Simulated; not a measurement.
# SnO₂: energy over volume and cell shape, part 4 of 4

Aim: map the energy of SnO₂ (Pbcn, No. 60; 12 atoms in the cell) over two coordinates, and find its wells, ridges and stiffness.

DFT PBE, scalar-relativistic, plane waves, PAW.

## Step 13: Point (13.65 Å³, 0.948)

The input, input.yaml:

```yaml
crystal:
  lattice:
    - [5.0439779542, 0.0, 0.0]
    - [0.0, 5.8131154564, 0.0]
    - [0.0, 0.0, 5.5863966547]
  atoms:
    - { symbol: Sn, position: [0.5, 0.6651654909, 0.75] }
    - { symbol: Sn, position: [0.0, 0.8348345091, 0.25] }
    - { symbol: Sn, position: [0.5, 0.3348345091, 0.25] }
    - { symbol: Sn, position: [0.0, 0.1651654909, 0.75] }
    - { symbol: O, position: [0.7301204267, 0.6070551964, 0.0781681515] }
    - { symbol: O, position: [0.2301204267, 0.8929448036, 0.9218318485] }
    - { symbol: O, position: [0.7698795733, 0.8929448036, 0.5781681515] }
    - { symbol: O, position: [0.2698795733, 0.6070551964, 0.4218318485] }
    - { symbol: O, position: [0.7301204267, 0.3929448036, 0.5781681515] }
    - { symbol: O, position: [0.2301204267, 0.1070551964, 0.4218318485] }
    - { symbol: O, position: [0.7698795733, 0.1070551964, 0.0781681515] }
    - { symbol: O, position: [0.2698795733, 0.3929448036, 0.9218318485] }
basis:
  ecutwfc: 520.0
kpoints:
  mp_grid: { grid: [6, 6, 6] }
hamiltonian:
  xc: pbe
  pseudopotentials: { kind: paw, paw: { folder: soft_1 } }
scf:
  occupations: { method: gaussian, width: 0.05 }
output:
  forces: true
  stress: true
  eigenvalues: true
  write_density: true
  write_potential: true
  elf: true
  volumetric_format: npy
```

Started as:

```bash
dft run input.yaml --threads 4 --pin off --max-ram 8192MiB --backend cpu --events-out ev --progress --plain --runs-dir out
```

Log, cut to the lines that bear on the results:

```text
[...]
SCF converged after 8 iterations
Free energy (F): -28635.170003 eV
[...]
E sigma→0 (E₀):  -28635.169717 eV
Entropy (-TS):   -0.000571 eV (-0.048 meV/atom)
Fermi energy:    7.493017 eV
[...]
--- Forces (eV/Å), atoms counted from 1 ---
  atom   1  Sn     0.00000000    -0.20544367     0.00000000
  atom   2  Sn     0.00000000     0.20544367     0.00000000
  atom   3  Sn     0.00000000     0.20544367     0.00000000
[...]
  atom   5  O     -0.31815516    -0.00205051    -0.03625150
  atom   6  O     -0.31815516     0.00205051     0.03625150
  atom   7  O      0.31815516     0.00205051    -0.03625150
  atom   8  O      0.31815516    -0.00205051     0.03625150
[...]
--- Stress (GPa, compression-positive) ---
      -15.973369       0.000000       0.000000
        0.000000      -9.297895       0.000000
        0.000000       0.000000     -18.017465
  P = ⅓ Tr σ = -14.4296 GPa (-144.296 kbar)
--- Band table (eV; the first three rows and the last of 64) ---
[...]
```

Wall time 36 s (4 threads of Arm Neoverse N1, shared host); peak memory 1 GiB.

Density in a lattice plane of the grid's cell (edges 5.04 and 5.59 Å, at 0.107 of the third edge), which holds O.

Ten even steps from '0' (0.01 e/Å³) to '9' (8.75 e/Å³):
```
0000000000000000111000
0000000000000000000000
3210000000000000000012
7631000000000000000136
9841000000000000000148
7631000000000000000136
3210000000000000000012
0000000000000000000000
0000111000000000000000
0001343100000000000000
0013687310000000000000
0013687310000000000000
0002343200000000000000
0000111000000000000000
0000000000000000000000
0000000000000000111000
0000000000000002343200
0000000000000013786310
0000000000000013786310
0000000000000001343100
```
Columns run along the first of these edges and rows up along the second, over one cell in 22 and 20 even steps from the bottom left corner. Atoms in the plane (fractional): O at (0.23, 0.42), O at (0.77, 0.08).

ELF in the same plane.

Ten even steps from '0' (0.01) to '9' (0.84):
```
1111111100001478998742
2221111100000245664322
1122211100000011222221
0012211000000000112210
0002211000000000112200
0012211000000000112210
1122222110000001112221
2223466542000001111122
1247899874100001111111
2479999997300000111001
2689757998410000000000
3799746997410000000001
2689988986310000000000
1368998863211111222110
0135666432111234666531
1011222111112368899863
2000000000013689889986
3100000000014799647997
2000000000014899757986
2100111000003799999974
```
Columns run along the first of these edges and rows up along the second, over one cell in 22 and 20 even steps from the bottom left corner. Atoms in the plane (fractional): O at (0.23, 0.42), O at (0.77, 0.08).

Both are smooth fields of the valence electrons: close to the nuclei they are not physical.

Maxima of ELF outside the ion cores: 0.88 beside O, off the lines to its neighbours, 0.6 Å from O.

On the map this point reads 78 meV/atom.

## Step 14: Point (13.65 Å³, 1.055)

Changes to input.yaml since step 13:

```diff
@@ -2,5 +2,5 @@
   lattice:
-    - [5.0439779542, 0.0, 0.0]
-    - [0.0, 5.8131154564, 0.0]
-    - [0.0, 0.0, 5.5863966547]
+    - [4.8674951568, 0.0, 0.0]
+    - [0.0, 6.2422944716, 0.0]
+    - [0.0, 0.0, 5.3909352713]
   atoms:
@@ -31,5 +31 @@
   eigenvalues: true
-  write_density: true
-  write_potential: true
-  elf: true
-  volumetric_format: npy
```

Started as:

```bash
dft run input.yaml --threads 4 --pin off --max-ram 8192MiB --backend cpu --events-out ev --progress --plain --runs-dir out
```

Log, cut to the lines that bear on the results:

```text
Warning: RAYON_NUM_THREADS=4 ignored (pool sized by the plan → 4); use --threads N
[...]
[... 4 set-up lines as earlier in the session ...]
[...]
Crystal: 12 atoms, lattice volume = 163.800 Å³
[...]
  atom   5  O     -0.11055226     0.18673300    -0.03687062
  atom   6  O     -0.11055226    -0.18673300     0.03687062
  atom   7  O      0.11055226    -0.18673300    -0.03687062
  atom   8  O      0.11055226     0.18673300     0.03687062
[...]
--- Stress (GPa, compression-positive) ---
      -11.459900       0.000000       0.000000
        0.000000     -17.646585       0.000000
        0.000000       0.000000     -12.796585
  P = ⅓ Tr σ = -13.9677 GPa (-139.677 kbar)
--- Band table (eV; the first three rows and the last of 64) ---
[...]
```

Run time: 26 s. Hardware: 4 threads of Arm Neoverse N1, shared host; peak memory 1 GiB.

Energy on the map's scale: 73 meV/atom.

## Step 15: The map

49 points were computed. Energies in meV/atom, from the relaxed crystal:

| stretch along b over the lengths across it, relative to the relaxed cell ↓, volume per atom (Å³) → | 10.36 | 11.02 | 11.68 | 12.33 | 12.99 | 13.65 | 14.31 |
| --- | --- | --- | --- | --- | --- | --- | --- |
| 1.083 | 292 | 134 | 51 | 25 | 39 | 83 | 149 |
| 1.055 | 272 | 116 | 36 | 11 | 27 | 73 | 139 |
| 1.027 | 259 | 105 | 26 | 3 | 20 | 67 | 134 |
| 1.000 | 253 | 100 | 22 | 0 | 18 | 66 | 134 |
| 0.974 | 253 | 101 | 25 | 3 | 22 | 69 | 138 |
| 0.948 | 261 | 110 | 33 | 12 | 31 | 78 | 147 |
| 0.923 | 276 | 125 | 48 | 27 | 45 | 93 | 161 |

On the same grid, band gap on the k-mesh (eV):

| stretch along b over the lengths across it, relative to the relaxed cell ↓, volume per atom (Å³) → | 10.36 | 11.02 | 11.68 | 12.33 | 12.99 | 13.65 | 14.31 |
| --- | --- | --- | --- | --- | --- | --- | --- |
| 1.083 | 3.01 | 2.24 | 1.56 | 0.98 | 0.48 | 0.08 | 0.00 |
| 1.055 | 3.08 | 2.30 | 1.61 | 1.02 | 0.51 | 0.10 | 0.00 |
| 1.027 | 3.11 | 2.33 | 1.63 | 1.03 | 0.52 | 0.12 | 0.00 |
| 1.000 | 3.07 | 2.30 | 1.60 | 0.99 | 0.49 | 0.10 | 0.00 |
| 0.974 | 2.99 | 2.23 | 1.53 | 0.94 | 0.44 | 0.07 | 0.00 |
| 0.948 | 2.87 | 2.13 | 1.44 | 0.85 | 0.37 | 0.00 | 0.00 |
| 0.923 | 2.70 | 1.98 | 1.32 | 0.74 | 0.28 | 0.00 | 0.00 |

The pressure (GPa) at each point:

```csv
"stretch along b over the lengths across it, relative to the relaxed cell ↓, volume per atom (Å³) →",10.36,11.02,11.68,12.33,12.99,13.65,14.31
1.083,50,28,13,1,−8,−14,−18
1.055,49,28,12,1,−8,−14,−18
1.027,49,27,12,0,−8,−14,−19
1.000,48,27,11,0,−8,−14,−19
0.974,48,27,11,0,−8,−14,−19
0.948,48,27,11,0,−8,−14,−19
0.923,48,27,11,0,−8,−14,−19
```

## Step 16: Summary of results

The summary covers parts 1 to 4. Changes of volume or cell count from the first structure of part 1.

| quantity | value |
| --- | --- |
| relaxed cell | a = 4.790 Å, b = 5.824 Å, c = 5.306 Å, α = 90.00°, β = 90.00°, γ = 90.00° |
| space group (0.01 Å) | Pbcn (No. 60) |
| volume | 12.33 Å³/atom |
| lowest point | (12.33 Å³, 1.000), 0 meV/atom |
| highest computed point | (10.36 Å³, 1.083), 292 meV/atom above the lowest |
| band gap on the k-mesh (eV) | 0.00 at (13.65 Å³, 0.923) to 3.11 at (10.36 Å³, 1.027); 0.99 at the lowest point |
| pressure (GPa) | −19 at (14.31 Å³, 0.974) to 50 at (10.36 Å³, 1.083); 0 at the lowest point |
| time for all points | 22 min on 4 threads, shared host |
| step 9, run with mp_grid.shift [0.5, 0.5, 0.5], ecutwfc left out (against step 8) | +2.0 meV/atom; the gap on the mesh goes from 0.06 to 0.69 eV |

In words: The cell grew by 3.6 % in volume on relaxing. The lowest computed point is at (12.33 Å³, 1.000), which is the relaxed crystal itself. The grid shows no other well, apart from its symmetry copies. The highest computed point, (10.36 Å³, 1.083), lies 292 meV/atom above the lowest. Round the minimum the two coordinates are nearly uncoupled. The gap closes in part of the range.

These are semilocal Kohn-Sham gaps, which aren't the measured quantity. Such gaps usually fall short of the measured ones. Spin-orbit coupling is left out, though the cell holds Sn; it can move the gap. Counted by bands, a gap of 0.02 eV stays open on the mesh in one run that reads as metallic: the smearing reaches across it.
